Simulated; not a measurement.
# Sr: a line through an energy map

How does the energy of Sr (P6_3/mmc, No. 194; 2 atoms in the cell) vary with normal strain along x, at amplitude of mode 4 (43 cm⁻¹) = −0.70 Å?

Program: an electronic-structure code. Level of theory: DFT PBEsol, scalar-relativistic, plane waves, PAW. These are calculated values, not measurements.

4 further runs of the same task are left out: 4 set aside as unsound or not needed.

### Step 1. The system as given

The structure is hexagonal, space group P6_3/mmc (No. 194). The conventional cell has a = 4.195 Å, b = 4.195 Å, c = 6.879 Å, α = 90.00°, β = 90.00°, γ = 120.00°. Sr (site symmetry -6m2) is surrounded by 12 Sr at 4.19 to 4.21 Å.

Coordinates:

```cif
data_structure
_symmetry_space_group_name_H-M 'P 1'
_symmetry_Int_Tables_number 1
_cell_length_a 4.1945
_cell_length_b 4.1945
_cell_length_c 6.8785
_cell_angle_alpha 90.000
_cell_angle_beta 90.000
_cell_angle_gamma 120.000
_cell_volume 104.81
loop_
_atom_site_label
_atom_site_type_symbol
_atom_site_fract_x
_atom_site_fract_y
_atom_site_fract_z
_atom_site_occupancy
Sr1 Sr 0.33333 0.66667 0.25000 1
Sr2 Sr 0.66667 0.33333 0.75000 1
```

It is the result of an earlier relaxation at this level (volume 52.40 Å³/atom; gap on the mesh: none (metal)).

### Step 2. What is varied

The energy is mapped over a normal mode and a strain (zone-centre modes of the cell shown) (x along [1 0 0], y along [1 2 0], z along [0 0 1] of the conventional cell).

- amplitude of mode 4 (43 cm⁻¹), largest displacement in the unstrained cell: 5 values from −0.70 to 0.70 Å
- normal strain along x: 5 values from −7.0 to 7.0 %

Nothing else is relaxed (the pattern is fixed in fractional coordinates). Energies count from the relaxed high-symmetry cell. Points are written as (first, second).

The modes come from a phonon run on the reference cell, made beforehand.

Displacement patterns for an amplitude of 1 (Å):

```
atom      x1     y1     z1
 Sr1   1.000  0.000  0.000
 Sr2  -1.000  0.000  0.000
```

### Step 3. Point (−0.70 Å, −7.0 %)

The input, input.yaml:

```yaml
crystal:
  lattice:
    - [3.9009191206, 0.0, 0.0]
    - [-1.9504595603, 3.6325753296, 0.0]
    - [0.0, 0.0, 6.8785266073]
  atoms:
    - { symbol: Sr, position: [0.1664495862, 0.6666666667, 0.25] }
    - { symbol: Sr, position: [0.8335504138, 0.3333333333, 0.75] }
basis:
  ecutwfc: 420
kpoints:
  mp_grid: { grid: [12, 12, 8] }
hamiltonian:
  xc: pbesol
scf:
  occupations: { method: gaussian, width: 0.15 }
output:
  forces: true
  stress: true
  eigenvalues: true
```

Command:

```console
dft run input.yaml --threads 1 --pin off --max-ram 2048MiB --backend cpu --events-out ev --progress --plain --runs-dir out
```

Log:

```text
Warning: RAYON_NUM_THREADS=1 ignored (pool sized by the plan → 1); use --threads N
Engine: dft, aarch64-unknown-linux-gnu
Pseudopotentials: kind: paw
Pseudopotential: Sr, paw, valence charge 10, recommended cutoff 420 eV (normal), Sr.paw
Functional definition: PBEsol
  exchange = pbesol_x
  correlation = pbesol_c
Crystal: 2 atoms, lattice volume = 97.471 Å³
Basis set: ecut = 420 eV, 1905 PW (Γ), exchange–correlation on 54×60×96 points (8 copies of the dense FFT grid, shifted against one another)
Bands: 14, of which v1, the nominal top of the filled ones, is band 10 counted from 1 (9 counted from 0)
Symmetry: 4 space group operations
Space group: P21/m (ITA 11), of the structure as read, at distance tolerance 4.6e-5 Å
k-points: 370 of 1152
Non-local potential: Sr, projectors of the file, l = 0: 3, l = 1: 2, l = 2: 2
PAW form: soft (Blöchl's): semilocal exchange-correlation on the pseudo side does not see the compensation charge
PAW frozen core: Sr, regenerated for the run's functional, and the local potential with it (the file was generated under x = pbe(κ = 0.804, μ = 0.2195149727645171), c = pbe(β = 0.06672455060314922))
PAW one-centre angular grid: Sr, 110 points (default); XC on 64 Gauss nodes
Initial density: superposition of atomic densities (neutral atoms: chi_scale 0, normalization atom), corrected by the library's trained network
Initial wavefunctions: pseudopotential atomic-orbital guess
Functional: x = pbesol(κ = 0.804, μ = 0.12345679012345678), c = pbesol(β = 0.046)
SCF iter   1: F=—  HF=-6984.218590 eV  |F-HF|=—  |Δ(HF+E_count)|=         —  Δρ=2.03e-3  dr2=5.69e-3  ethr=1.77e-3  ⟨swp⟩=8.0  Hψ=36872  notcnv=0
preconditioner: auto → Kerker (q_TF=auto, 2.095 Å⁻¹)  [metal: Δε(μ)=0.002 eV  Ē_g=2.348 eV  σ=0.150 eV  W_gap=0.01  n_scr=22 (ndim 8)  ℏωp=7.5 eV  f_vac=0.000  D(μ)=2.36/eV (n_scr^D=22)]
SCF iter   2: F=—  HF=-6984.218924 eV  |F-HF|=—  |Δ(HF+E_count)|=   3.34e-4  Δρ=1.14e-3  dr2=2.47e-3  ethr=2.84e-5  ⟨swp⟩=2.2  Hψ=10994  notcnv=0
SCF iter   3: F=—  HF=-6984.218498 eV  |F-HF|=—  |Δ(HF+E_count)|=   4.25e-4  Δρ=2.82e-4  dr2=1.09e-4  ethr=1.23e-5  ⟨swp⟩=2.2  Hψ=7349  notcnv=0
SCF iter   4: F=—  HF=-6984.218480 eV  |F-HF|=—  |Δ(HF+E_count)|=   1.80e-5  Δρ=9.52e-5  dr2=7.81e-6  ethr=5.47e-7  ⟨swp⟩=2.1  Hψ=8390  notcnv=0
SCF iter   5: F=—  HF=-6984.218474 eV  |F-HF|=—  |Δ(HF+E_count)|=   6.60e-6  Δρ=1.59e-5  dr2=2.39e-7  ethr=3.90e-8  ⟨swp⟩=2.2  Hψ=8539  notcnv=0
SCF iter   6: F=-6984.218474 eV  HF=-6984.218474 eV  |F-HF|=2.12e-9  |Δ(HF+E_count)|=   5.62e-8  Δρ=3.42e-6  dr2=1.44e-8  ethr=5.00e-10  ⟨swp⟩=7.1  Hψ=28804  notcnv=0
SCF 1 converged in 6 iterations: F = -6984.218474 eV  dr2 = 1.44e-8
SCF converged after 6 iterations
Free energy (F): -6984.218474 eV
Harris-Foulkes:  -6984.218474 eV  (|F-HF|=2.12e-9)
Internal energy: -6984.191366 eV  (E = F + TS)
E sigma→0 (E₀):  -6984.204920 eV
Entropy (-TS):   -0.027108 eV (-13.554 meV/atom)
Fermi energy:    5.809767 eV
--- Per-component energies (eV) ---
  E_band       = -253.776655
  E_kinetic    = 485.013777
  E_local      = -1484.504128  (includes V_loc(G=0)·N_el)
  E_nonlocal   = 408.553842
  E_hartree    = 369.492965
  E_xc         = -339.861729
  E_vxc        = -318.444468  (∫ρ·V_xc dr)
  E_paw        = -5289.156520  (= ΣΔE_a)
  E_vpaw       = -83.382653  (= ΣTr[D̂ρ^β])
  E_aug_tail   = -0.000003  (compensation charges beyond the density's cutoff)
  E_ewald      = -1133.998266
  E_core_change = 0.268695  (= ΣΔE_core)
  E_smearing   = -0.027108  (= −TS)
  E_closure    = -0.000000  (closes the sum)
  Σ components = -6984.218474   (vs F -6984.218474, Δ=0.00e0)
--- Forces (eV/Å), atoms counted from 1 ---
  atom   1  Sr     0.15756561     0.31997556     0.00000000
  atom   2  Sr    -0.15756561    -0.31997556     0.00000000
  max |Σ_I F_I| component: 0.00e0 eV/Å
--- Stress (GPa, compression-positive) ---
        0.976440       0.748481       0.000000
        0.748481       0.145557       0.000000
        0.000000       0.000000       1.509454
  P = ⅓ Tr σ = 0.8772 GPa (8.772 kbar)
--- Band table (eV; the first three rows and the last of 370) ---
  k-point 0: bands = ["-30.5236", "-30.4896", "-12.7530", "-12.4376", "-12.4008", "-12.3794", "-12.3508", "-12.3480", "2.0383", "4.6218", "5.9639", "7.4054", "8.0017", "8.3243"]
  k-point 1: bands = ["-30.5223", "-30.4909", "-12.7395", "-12.4419", "-12.4008", "-12.3784", "-12.3588", "-12.3515", "2.1058", "4.4201", "6.1182", "7.3838", "8.0079", "8.2704"]
  k-point 2: bands = ["-30.5186", "-30.4946", "-12.7008", "-12.4612", "-12.4009", "-12.3806", "-12.3756", "-12.3549", "2.3034", "3.9865", "6.4127", "7.3019", "8.0269", "8.1729"]
  k-point 369: bands = ["-30.4835", "-30.4835", "-12.6616", "-12.6616", "-12.5537", "-12.5537", "-12.4361", "-12.4361", "5.4402", "5.4402", "5.6466", "5.6466", "7.5066", "7.5066"]
```

Run time: 19 s. Hardware: 1 thread of Arm Neoverse V2, shared host; peak memory 0.63 GiB.

Energy on the map's scale: 213 meV.

### Step 4. Grid point (−0.70 Å, −3.5 %)

input.yaml, as its differences from that of step 3:

```diff
@@ -2,4 +2,4 @@
   lattice:
-    - [3.9009191206, 0.0, 0.0]
-    - [-1.9504595603, 3.6325753296, 0.0]
+    - [4.0477279047, 0.0, 0.0]
+    - [-2.0238639523, 3.6325753296, 0.0]
     - [0.0, 0.0, 6.8785266073]
```

Command:

```console
dft run input.yaml --threads 1 --pin off --max-ram 2048MiB --backend cpu --events-out ev --progress --plain --runs-dir out
```

Log:

```text
Warning: RAYON_NUM_THREADS=1 ignored (pool sized by the plan → 1); use --threads N
Engine: dft, aarch64-unknown-linux-gnu
Pseudopotentials: kind: paw
Pseudopotential: Sr, paw, valence charge 10, recommended cutoff 420 eV (normal), Sr.paw
Functional definition: PBEsol
  exchange = pbesol_x
  correlation = pbesol_c
Crystal: 2 atoms, lattice volume = 101.140 Å³
Basis set: ecut = 420 eV, 1957 PW (Γ), exchange–correlation on 60×60×96 points (8 copies of the dense FFT grid, shifted against one another)
Bands: 14, of which v1, the nominal top of the filled ones, is band 10 counted from 1 (9 counted from 0)
Symmetry: 4 space group operations
Space group: P21/m (ITA 11), of the structure as read, at distance tolerance 4.7e-5 Å
k-points: 370 of 1152
Non-local potential: Sr, projectors of the file, l = 0: 3, l = 1: 2, l = 2: 2
PAW form: soft (Blöchl's): semilocal exchange-correlation on the pseudo side does not see the compensation charge
PAW frozen core: Sr, regenerated for the run's functional, and the local potential with it (the file was generated under x = pbe(κ = 0.804, μ = 0.2195149727645171), c = pbe(β = 0.06672455060314922))
PAW one-centre angular grid: Sr, 110 points (default); XC on 64 Gauss nodes
Initial density: superposition of atomic densities (neutral atoms: chi_scale 0, normalization atom), corrected by the library's trained network
Initial wavefunctions: pseudopotential atomic-orbital guess
Functional: x = pbesol(κ = 0.804, μ = 0.12345679012345678), c = pbesol(β = 0.046)
SCF iter   1: F=—  HF=-6984.226186 eV  |F-HF|=—  |Δ(HF+E_count)|=         —  Δρ=1.91e-3  dr2=5.02e-3  ethr=1.77e-3  ⟨swp⟩=8.2  Hψ=37172  notcnv=0
preconditioner: auto → Kerker (q_TF=auto, 2.082 Å⁻¹)  [metal: Δε(μ)=0.005 eV  Ē_g=2.328 eV  σ=0.150 eV  W_gap=0.02  n_scr=22 (ndim 8)  ℏωp=7.4 eV  f_vac=0.000  D(μ)=2.50/eV (n_scr^D=22)]
SCF iter   2: F=—  HF=-6984.226594 eV  |F-HF|=—  |Δ(HF+E_count)|=   4.08e-4  Δρ=1.04e-3  dr2=2.15e-3  ethr=2.51e-5  ⟨swp⟩=2.3  Hψ=11212  notcnv=0
SCF iter   3: F=—  HF=-6984.226225 eV  |F-HF|=—  |Δ(HF+E_count)|=   3.69e-4  Δρ=2.66e-4  dr2=1.18e-4  ethr=1.08e-5  ⟨swp⟩=2.1  Hψ=6579  notcnv=0
SCF iter   4: F=—  HF=-6984.226205 eV  |F-HF|=—  |Δ(HF+E_count)|=   1.97e-5  Δρ=8.53e-5  dr2=6.73e-6  ethr=5.90e-7  ⟨swp⟩=2.2  Hψ=8328  notcnv=0
SCF iter   5: F=—  HF=-6984.226196 eV  |F-HF|=—  |Δ(HF+E_count)|=   9.27e-6  Δρ=1.60e-5  dr2=2.56e-7  ethr=3.37e-8  ⟨swp⟩=2.5  Hψ=9157  notcnv=0
SCF iter   6: F=-6984.226196 eV  HF=-6984.226196 eV  |F-HF|=2.06e-9  |Δ(HF+E_count)|=   2.76e-8  Δρ=3.87e-6  dr2=2.11e-8  ethr=5.00e-10  ⟨swp⟩=7.2  Hψ=29181  notcnv=0
SCF 1 converged in 6 iterations: F = -6984.226196 eV  dr2 = 2.11e-8
SCF converged after 6 iterations
Free energy (F): -6984.226196 eV
Harris-Foulkes:  -6984.226196 eV  (|F-HF|=2.06e-9)
Internal energy: -6984.197584 eV  (E = F + TS)
E sigma→0 (E₀):  -6984.211890 eV
Entropy (-TS):   -0.028612 eV (-14.306 meV/atom)
Fermi energy:    5.535254 eV
--- Per-component energies (eV) ---
  E_band       = -260.341336
  E_kinetic    = 484.319928
  E_local      = -1505.626053  (includes V_loc(G=0)·N_el)
  E_nonlocal   = 408.549955
  E_hartree    = 376.899727
  E_xc         = -339.522258
  E_vxc        = -317.983238  (∫ρ·V_xc dr)
  E_paw        = -5289.152206  (= ΣΔE_a)
  E_vpaw       = -83.402605  (= ΣTr[D̂ρ^β])
  E_aug_tail   = -0.000003  (compensation charges beyond the density's cutoff)
  E_ewald      = -1119.935369
  E_core_change = 0.268695  (= ΣΔE_core)
  E_smearing   = -0.028612  (= −TS)
  E_closure    = 0.000000  (closes the sum)
  Σ components = -6984.226196   (vs F -6984.226196, Δ=0.00e0)
--- Forces (eV/Å), atoms counted from 1 ---
  atom   1  Sr     0.18120873     0.33678079     0.00000000
  atom   2  Sr    -0.18120873    -0.33678079     0.00000000
  max |Σ_I F_I| component: 2.78e-17 eV/Å
--- Stress (GPa, compression-positive) ---
       -0.240905       0.751837       0.000000
        0.751837      -0.073751       0.000000
        0.000000       0.000000       1.603897
  P = ⅓ Tr σ = 0.4297 GPa (4.297 kbar)
--- Band table (eV; the first three rows and the last of 370) ---
  k-point 0: bands = ["-30.8679", "-30.8348", "-13.0920", "-12.7913", "-12.7525", "-12.7440", "-12.7120", "-12.6987", "1.8129", "4.4171", "5.7060", "7.1273", "7.8512", "8.1538"]
  k-point 1: bands = ["-30.8666", "-30.8361", "-13.0789", "-12.7954", "-12.7525", "-12.7429", "-12.7133", "-12.7086", "1.8800", "4.2074", "5.8677", "7.1115", "7.8587", "8.0935"]
  k-point 2: bands = ["-30.8631", "-30.8397", "-13.0416", "-12.8136", "-12.7526", "-12.7396", "-12.7304", "-12.7167", "2.0767", "3.7646", "6.1688", "7.0416", "7.8810", "7.9951"]
  k-point 369: bands = ["-30.8351", "-30.8351", "-12.9546", "-12.9546", "-12.9061", "-12.9061", "-12.7837", "-12.7837", "5.1470", "5.1470", "5.3321", "5.3321", "7.1438", "7.1438"]
```

It took 21 s on 1 thread of Arm Neoverse V2, shared host; peak memory 0.65 GiB.

That is 205 meV from the zero.

### Step 5. Point (−0.70 Å, 0.0 %)

input.yaml, as its differences from that of step 4:

```diff
@@ -2,4 +2,4 @@
   lattice:
-    - [4.0477279047, 0.0, 0.0]
-    - [-2.0238639523, 3.6325753296, 0.0]
+    - [4.1945366888, 0.0, 0.0]
+    - [-2.0972683444, 3.6325753296, 0.0]
     - [0.0, 0.0, 6.8785266073]
```

Command:

```console
dft run input.yaml --threads 1 --pin off --max-ram 2048MiB --backend cpu --events-out ev --progress --plain --runs-dir out
```

Log:

```text
Warning: RAYON_NUM_THREADS=1 ignored (pool sized by the plan → 1); use --threads N
Engine: dft, aarch64-unknown-linux-gnu
Pseudopotentials: kind: paw
Pseudopotential: Sr, paw, valence charge 10, recommended cutoff 420 eV (normal), Sr.paw
Functional definition: PBEsol
  exchange = pbesol_x
  correlation = pbesol_c
Crystal: 2 atoms, lattice volume = 104.808 Å³
Basis set: ecut = 420 eV, 1997 PW (Γ), exchange–correlation on 60×60×96 points (8 copies of the dense FFT grid, shifted against one another)
Bands: 14, of which v1, the nominal top of the filled ones, is band 10 counted from 1 (9 counted from 0)
Symmetry: 4 space group operations
Space group: P21/m (ITA 11), of the structure as read, at distance tolerance 4.7e-5 Å
k-points: 370 of 1152
Non-local potential: Sr, projectors of the file, l = 0: 3, l = 1: 2, l = 2: 2
PAW form: soft (Blöchl's): semilocal exchange-correlation on the pseudo side does not see the compensation charge
PAW frozen core: Sr, regenerated for the run's functional, and the local potential with it (the file was generated under x = pbe(κ = 0.804, μ = 0.2195149727645171), c = pbe(β = 0.06672455060314922))
PAW one-centre angular grid: Sr, 110 points (default); XC on 64 Gauss nodes
Initial density: superposition of atomic densities (neutral atoms: chi_scale 0, normalization atom), corrected by the library's trained network
Initial wavefunctions: pseudopotential atomic-orbital guess
Functional: x = pbesol(κ = 0.804, μ = 0.12345679012345678), c = pbesol(β = 0.046)
SCF iter   1: F=—  HF=-6984.209577 eV  |F-HF|=—  |Δ(HF+E_count)|=         —  Δρ=1.80e-3  dr2=4.43e-3  ethr=1.77e-3  ⟨swp⟩=8.4  Hψ=37522  notcnv=0
preconditioner: auto → Kerker (q_TF=auto, 2.070 Å⁻¹)  [metal: Δε(μ)=0.005 eV  Ē_g=2.296 eV  σ=0.150 eV  W_gap=0.02  n_scr=22 (ndim 8)  ℏωp=7.3 eV  f_vac=0.000  D(μ)=2.46/eV (n_scr^D=22)]
SCF iter   2: F=—  HF=-6984.210036 eV  |F-HF|=—  |Δ(HF+E_count)|=   4.59e-4  Δρ=9.57e-4  dr2=1.83e-3  ethr=2.21e-5  ⟨swp⟩=2.3  Hψ=11257  notcnv=0
SCF iter   3: F=—  HF=-6984.209734 eV  |F-HF|=—  |Δ(HF+E_count)|=   3.02e-4  Δρ=2.53e-4  dr2=1.23e-4  ethr=9.17e-6  ⟨swp⟩=2.0  Hψ=5981  notcnv=0
SCF iter   4: F=—  HF=-6984.209710 eV  |F-HF|=—  |Δ(HF+E_count)|=   2.33e-5  Δρ=7.16e-5  dr2=5.53e-6  ethr=6.15e-7  ⟨swp⟩=2.3  Hψ=7960  notcnv=0
SCF iter   5: F=—  HF=-6984.209701 eV  |F-HF|=—  |Δ(HF+E_count)|=   9.37e-6  Δρ=1.32e-5  dr2=2.17e-7  ethr=2.77e-8  ⟨swp⟩=2.4  Hψ=8995  notcnv=0
SCF iter   6: F=-6984.209701 eV  HF=-6984.209701 eV  |F-HF|=1.48e-9  |Δ(HF+E_count)|=   3.49e-8  Δρ=3.41e-6  dr2=1.78e-8  ethr=5.00e-10  ⟨swp⟩=7.2  Hψ=28947  notcnv=0
SCF 1 converged in 6 iterations: F = -6984.209701 eV  dr2 = 1.78e-8
SCF converged after 6 iterations
Free energy (F): -6984.209701 eV
Harris-Foulkes:  -6984.209701 eV  (|F-HF|=1.48e-9)
Internal energy: -6984.181495 eV  (E = F + TS)
E sigma→0 (E₀):  -6984.195598 eV
Entropy (-TS):   -0.028206 eV (-14.103 meV/atom)
Fermi energy:    5.271650 eV
--- Per-component energies (eV) ---
  E_band       = -266.587086
  E_kinetic    = 483.685570
  E_local      = -1526.640494  (includes V_loc(G=0)·N_el)
  E_nonlocal   = 408.547638
  E_hartree    = 384.395976
  E_xc         = -339.206055
  E_vxc        = -317.555208  (∫ρ·V_xc dr)
  E_paw        = -5289.148288  (= ΣΔE_a)
  E_vpaw       = -83.418185  (= ΣTr[D̂ρ^β])
  E_aug_tail   = -0.000003  (compensation charges beyond the density's cutoff)
  E_ewald      = -1106.084534
  E_core_change = 0.268695  (= ΣΔE_core)
  E_smearing   = -0.028206  (= −TS)
  E_closure    = 0.000000  (closes the sum)
  Σ components = -6984.209701   (vs F -6984.209701, Δ=0.00e0)
--- Forces (eV/Å), atoms counted from 1 ---
  atom   1  Sr     0.20262358     0.35195890     0.00000000
  atom   2  Sr    -0.20262358    -0.35195890     0.00000000
  max |Σ_I F_I| component: 2.78e-17 eV/Å
--- Stress (GPa, compression-positive) ---
       -1.163261       0.743303       0.000000
        0.743303      -0.301884       0.000000
        0.000000       0.000000       1.644343
  P = ⅓ Tr σ = 0.0597 GPa (0.597 kbar)
--- Band table (eV; the first three rows and the last of 370) ---
  k-point 0: bands = ["-31.1972", "-31.1650", "-13.4153", "-13.1276", "-13.0875", "-13.0865", "-13.0523", "-13.0331", "1.6060", "4.2292", "5.4687", "6.8388", "7.6680", "7.8834"]
  k-point 1: bands = ["-31.1960", "-31.1663", "-13.4027", "-13.1316", "-13.0876", "-13.0852", "-13.0536", "-13.0426", "1.6728", "4.0123", "5.6360", "6.8321", "7.6772", "7.8090"]
  k-point 2: bands = ["-31.1925", "-31.1698", "-13.3667", "-13.1489", "-13.0877", "-13.0815", "-13.0637", "-13.0573", "1.8688", "3.5614", "5.9395", "6.7823", "7.6967", "7.7038"]
  k-point 369: bands = ["-31.1693", "-31.1693", "-13.2480", "-13.2480", "-13.2397", "-13.2397", "-13.1123", "-13.1123", "4.8657", "4.8657", "5.0404", "5.0404", "6.8093", "6.8093"]
```

It took 22 s on 1 thread of Arm Neoverse V2, shared host; peak memory 0.67 GiB.

Energy on the map's scale: 222 meV.

(Continued in part 2 of 2.)
